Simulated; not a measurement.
# AlSi₃H₉: trial inputs and their diagnosis

Aim: try 3 inputs for AlSi₃H₉ as typed, read how each ends, and find what has to change.

The runs use an electronic-structure code, Gaussian basis; the settings change from run to run.

**1. The geometry**

An earlier PBE0-D4 in a triple-zeta def2 set relaxation fixed the geometry.

SMILES `[AlH2][SiH2][SiH2][SiH3]`, 13 atoms, charge 0, spin multiplicity 1.

Atoms are counted from 1 here; the program's logs count them from 0.

Bond lengths: Al1–Si2 2.466 Å, Al1–H5 1.590 Å, Al1–H6 1.588 Å, Si2–Si3 2.337 Å, Si2–H7 1.491 Å, Si2–H8 1.490 Å, Si3–Si4 2.336 Å, Si3–H9 1.488 Å, Si3–H10 1.489 Å, Si4–H11 1.531 Å, Si4–H12 1.485 Å, Si4–H13 1.486 Å. Angles: Si2–Al1–H5 116.2°, Si2–Al1–H6 121.4°, H5–Al1–H6 121.2°, Al1–Si2–Si3 96.3°, Al1–Si2–H7 114.9°, Al1–Si2–H8 117.7°, Si3–Si2–H7 107.2°, Si3–Si2–H8 111.5°, H7–Si2–H8 108.4°, Si2–Si3–Si4 95.5°, Si2–Si3–H9 120.7°, Si2–Si3–H10 111.5°, Si4–Si3–H9 111.6°, Si4–Si3–H10 106.8°, H9–Si3–H10 109.3°, Si3–Si4–H11 104.8°, Si3–Si4–H12 112.9°, Si3–Si4–H13 120.6° and more.

As a file:

```xyz
13

Al   -0.96415    1.08283   -1.37226
Si    0.51300   -0.89016   -1.45779
Si    1.39963   -0.63886    0.69002
Si   -0.57128    0.16375    1.65268
H    -0.24365    2.50025   -1.38631
H    -2.53196    0.95404   -1.58894
H    -0.19437   -2.20271   -1.49173
H     1.58545   -0.90745   -2.49236
H     1.93384   -1.81175    1.43388
H     2.38931    0.47224    0.74513
H    -1.13654    1.14727    0.62493
H    -1.62789   -0.87486    1.75826
H    -0.53099    0.97070    2.89928
```

**2. Attempt 1**

The input, in.yaml:

```yaml
crystal:
  periodic: [false, false, false]
  atoms:
    - {symbol: Al, position_ang: [-0.964147, 1.082832, -1.372260]}
    - {symbol: Si, position_ang: [0.512999, -0.890156, -1.457791]}
    - {symbol: Si, position_ang: [1.399628, -0.638864, 0.690022]}
    - {symbol: Si, position_ang: [-0.571279, 0.163754, 1.652685]}
    - {symbol: H, position_ang: [-0.243653, 2.500251, -1.386307]}
    - {symbol: H, position_ang: [-2.531956, 0.954044, -1.588939]}
    - {symbol: H, position_ang: [-0.194372, -2.202712, -1.491728]}
    - {symbol: H, position_ang: [1.585450, -0.907451, -2.492361]}
    - {symbol: H, position_ang: [1.933844, -1.811747, 1.433883]}
    - {symbol: H, position_ang: [2.389311, 0.472235, 0.745133]}
    - {symbol: H, position_ang: [-1.136538, 1.147272, 0.624927]}
    - {symbol: H, position_ang: [-1.627893, -0.874860, 1.758256]}
    - {symbol: H, position_ang: [-0.530995, 0.970702, 2.899280]}
basis:
  gaussian: {orbitals: def2-SVPD, final_grid: {core_spheres: 1, valence_spheres: 1, degree: 3}}
magnetization: {spin_polarized: true, initial_magnetization: 2}
hamiltonian: {xc: {name: PBE}}
```

On the command line:

```sh
$ dft run in.yaml --threads 4 --pin off --events-out ev --progress --plain --max-ram 10444MiB
```

Standard output:

```text
Functional definition: PBE
  name "PBE"
  cite "Perdew, Burke & Ernzerhof, Phys. Rev. Lett. 77, 3865 (1996) doi:10.1103/PhysRevLett.77.3865"
  parent pbe
  parameter kappa = 0.804
  parameter beta = 0.06672455060314922
  exchange = pbe_x(kappa = kappa, mu = beta*pi^2/3)
  correlation = pbe_c(beta = beta)
1489 factors; their error is unknown
mean field evaluation 1: about -30343.5350 eV, gradient 1.5e1 eV
mean field evaluation 2: about -30338.0735 eV, gradient 2.4e1 eV
mean field evaluation 4: about -30345.8180 eV, gradient 3.1e0 eV
mean field evaluation 8: about -30318.2025 eV, gradient 6.5e1 eV
mean field evaluation 16: about -30373.2960 eV, gradient 6.0e0 eV
mean field evaluation 32: about -30313.5792 eV, gradient 7.0e1 eV
mean field evaluation 64: about -30373.3013 eV, gradient 7.4e0 eV
mean field evaluation 96: about -30381.7596 eV, gradient 8.5e-1 eV
a density is far from that of the atoms, so the factors are made again for it
1800 factors; integrals over basis functions are off by at most 8.2e-4 eV
mean field evaluation 128: about -30282.0117 eV, gradient 4.9e1 eV
mean field evaluation 160: about -30379.7287 eV, gradient 2.3e0 eV
mean field evaluation 192: about -30373.6536 eV, gradient 5.2e0 eV
mean field evaluation 224: about -30373.5730 eV, gradient 1.5e1 eV
mean field evaluation 256: about -30381.7685 eV, gradient 1.1e0 eV
mean field -30381.81092415 eV, -1116.5109579313 hartree, gradient 1.2e-5 eV, S^2 3.517119; 13 other end points of the search recorded, 0 dependent functions left out
reference -30381.81095224 eV, -1116.5109589636 hartree; 33, 31 occupied and 135, 137 virtual orbitals, 1800 factors
Total energy: -30381.81095224 eV, -1116.5109589636 hartree
```

Run time: 31 s. Hardware: 4 threads of Arm Neoverse V1, shared host; peak memory 0.51 GiB.

What is wrong: It ended without an error, which proves nothing about the input. The integration grid is far too coarse. It also asks for charge 0 and multiplicity 3, another species or state than the molecule above. Its energy carries the error of the grid. Fix: drop final_grid and take the default grid, and set charge and spin to those of the species named.

**3. Attempt 2**

The input, in.yaml:

```yaml
crystal:
  periodic: [false, false, false]
  atoms:
    - {symbol: Al, position_ang: [-1.040031, 1.128768, -1.515222]}
    - {symbol: Si, position_ang: [0.702614, -0.915859, -1.358561]}
    - {symbol: Si, position_ang: [1.569760, -0.795220, 0.715658]}
    - {symbol: Si, position_ang: [-0.639337, 0.400684, 1.409523]}
    - {symbol: H, position_ang: [-0.240717, 2.448417, -1.195055]}
    - {symbol: H, position_ang: [-2.553541, 0.890210, -1.522534]}
    - {symbol: H, position_ang: [-0.125864, -2.231394, -1.624460]}
    - {symbol: H, position_ang: [1.590741, -0.896005, -2.643161]}
    - {symbol: H, position_ang: [2.014683, -1.669631, 1.487307]}
    - {symbol: H, position_ang: [2.162433, 0.493711, 0.835020]}
    - {symbol: H, position_ang: [-1.167269, 1.259505, 0.519090]}
    - {symbol: H, position_ang: [-1.512734, -0.865699, 1.776699]}
    - {symbol: H, position_ang: [-0.474362, 0.969140, 2.952376]}
basis:
  gaussian: {orbitals: cc-pVTZ, nuclear_model: gaussian}
total_charge: 1
magnetization: {spin_polarized: true, initial_magnetization: 1}
hamiltonian: {xc: {name: r2SCAN50}}
relax: {f_tol: 0.001, max_steps: 3}
output: {forces: true}
```

Launched as before.

Standard output:

```text
Functional definition: r2SCAN50
  name "r2SCAN50"
  cite "Bursch, Neugebauer, Ehlert & Grimme, J. Chem. Phys. 156, 134105 (2022) doi:10.1063/5.0086040"
  cite "Furness, Kaplan, Ning, Perdew & Sun, J. Phys. Chem. Lett. 11, 8208 (2020) doi:10.1021/acs.jpclett.0c02405"
  cite "Furness, Kaplan, Ning, Perdew & Sun, J. Phys. Chem. Lett. 11, 9248 (2020) doi:10.1021/acs.jpclett.0c03077"
  parent r2scan
  parameter a = 0.5
  parameter k0 = 0.174
  parameter k1 = 0.065
  parameter a1 = 4.9479
  exchange = (1 - a)*r2scan_x(k0 = k0, k1 = k1, a1 = a1) + a*exact_x
  correlation = r2scan_c
1762 factors; their error is unknown
mean field evaluation 1: about -30360.7591 eV, gradient 1.1e1 eV
mean field evaluation 2: about -30361.4945 eV, gradient 6.5e0 eV
mean field evaluation 4: about -30361.8335 eV, gradient 5.9e-1 eV
mean field evaluation 8: about -30361.8393 eV, gradient 3.9e-2 eV
mean field evaluation 16: about -30362.1360 eV, gradient 2.4e-3 eV
mean field evaluation 32: about -30361.9277 eV, gradient 1.1e0 eV
mean field -30362.13600887 eV, -1115.7879181311 hartree, gradient 3.4e-5 eV, S^2 0.774134; 2 other end points of the search recorded, 0 dependent functions left out
the calculation of the forces begins
reference -30362.13602152 eV, -1115.7879185959 hartree; 32, 31 occupied and 230, 231 virtual orbitals, 1762 factors
relax step   1: F+E_penalty+E_count = -30362.13600887 eV  Δ(F+E_penalty+E_count) = +0.000e0 eV  max|allowed force component| = 5.691e0 eV/Å  Δτ_max = 0.0000 Å  (74 SCF iters, accepted)
these checks for a lower state are left out or cut short: starts, cluster_reference, orbital_swaps, neighbouring_geometries, increment
1762 factors; their error is unknown
mean field -30364.31988832 eV, -1115.8681742204 hartree, gradient 4.4e-5 eV, S^2 0.759310; 0 other end points of the search recorded, 0 dependent functions left out
the calculation of the forces begins
reference -30364.31990098 eV, -1115.8681746856 hartree; 32, 31 occupied and 230, 231 virtual orbitals, 1762 factors
relax step   2: F+E_penalty+E_count = -30364.31988832 eV  Δ(F+E_penalty+E_count) = -2.184e0 eV  max|allowed force component| = 2.822e0 eV/Å  Δτ_max = 0.1943 Å  (46 SCF iters, accepted)
these checks for a lower state are left out or cut short: starts, cluster_reference, orbital_swaps, neighbouring_geometries, increment
1762 factors; their error is unknown
mean field -30365.00272792 eV, -1115.8932681131 hartree, gradient 2.7e-5 eV, S^2 0.758466; 0 other end points of the search recorded, 0 dependent functions left out
the calculation of the forces begins
reference -30365.00274044 eV, -1115.8932685730 hartree; 32, 31 occupied and 230, 231 virtual orbitals, 1762 factors
relax step   3: F+E_penalty+E_count = -30365.00272792 eV  Δ(F+E_penalty+E_count) = -6.828e-1 eV  max|allowed force component| = 1.128e0 eV/Å  Δτ_max = 0.1997 Å  (43 SCF iters, accepted)
Error: geometry relaxation did not converge after 3 steps: max|allowed force component| = 1.13e0 eV/Å (threshold 1.0e-3). Raise `relax.max_steps` over both its present limit and 3, loosen `relax.f_tol`, or start from a geometry closer to equilibrium. Where this run's directory can be resumed (`checkpoint.write`), a resume goes on for up to `relax.max_steps` more
```

It took 90 s on 4 threads of Arm Neoverse V1, shared host; peak memory 1.7 GiB.

Diagnosis: The run did not converge. The relaxation is allowed too few steps for its threshold. The start was also shaken off the relaxed geometry, so there is far to go. It also asks for charge 1 and multiplicity 2, another species or state than the molecule above. To mend it, raise relax.max_steps, and set charge and spin to those of the species named.

**4. Attempt 3**

The input, in.yaml:

```yaml
crystal:
  periodic: [false, false, false]
  atoms:
    - {symbol: Al, position_ang: [-0.964147, 1.082832, -1.372260]}
    - {symbol: Si, position_ang: [0.512999, -0.890156, -1.457791]}
    - {symbol: Si, position_ang: [1.399628, -0.638864, 0.690022]}
    - {symbol: Si, position_ang: [-0.571279, 0.163754, 1.652685]}
    - {symbol: h, position_ang: [-0.243653, 2.500251, -1.386307]}
    - {symbol: H, position_ang: [-2.531956, 0.954044, -1.588939]}
    - {symbol: H, position_ang: [-0.194372, -2.202712, -1.491728]}
    - {symbol: H, position_ang: [1.585450, -0.907451, -2.492361]}
    - {symbol: H, position_ang: [1.933844, -1.811747, 1.433883]}
    - {symbol: H, position_ang: [2.389311, 0.472235, 0.745133]}
    - {symbol: H, position_ang: [-1.136538, 1.147272, 0.624927]}
    - {symbol: H, position_ang: [-1.627893, -0.874860, 1.758256]}
    - {symbol: H, position_ang: [-0.530995, 0.970702, 2.899280]}
basis:
  gaussian: {orbitals: aug-cc-pVDZ}
hamiltonian: {xc: {name: LC-wPBE}}
output: {forces: true}
```

Launched as before.

Standard output:

```text
Error: YAML parse error: error: line 8 column 16: `h` is not an element symbol (H … Og, case-exact)
  --> <input>:8:16
   |
 6 |     - {symbol: Si, position_ang: [1.399628, -0.638864, 0.690022]}
 7 |     - {symbol: Si, position_ang: [-0.571279, 0.163754, 1.652685]}
 8 |     - {symbol: h, position_ang: [-0.243653, 2.500251, -1.386307]}
   |                ^ `h` is not an element symbol (H … Og, case-exact)
 9 |     - {symbol: H, position_ang: [-2.531956, 0.954044, -1.588939]}
10 |     - {symbol: H, position_ang: [-0.194372, -2.202712, -1.491728]}
   |
```

It took 0.05 s on 4 threads of Arm Neoverse V1, shared host.

**Diagnosis.** The program refused the input. An element symbol is wrong. To mend it, correct the symbol.

**5. How the tries ended**

```
attempt                level          ended                                                      cause    time
      1        PBE/def2-SVPD      converged                     the integration grid is far too coarse    31 s
      2     r2SCAN50/cc-pVTZ  not converged  the relaxation is allowed too few steps for its threshold    90 s
      3  LC-wPBE/aug-cc-pVDZ        refused                                 an element symbol is wrong  0.05 s
```

**Reading.** 1 converged, 1 not converged, 1 refused. A refusal costs next to no computing time. The dangerous case is the input that converges on a wrong geometry, charge, spin, basis or grid: often only a look at the input shows it.
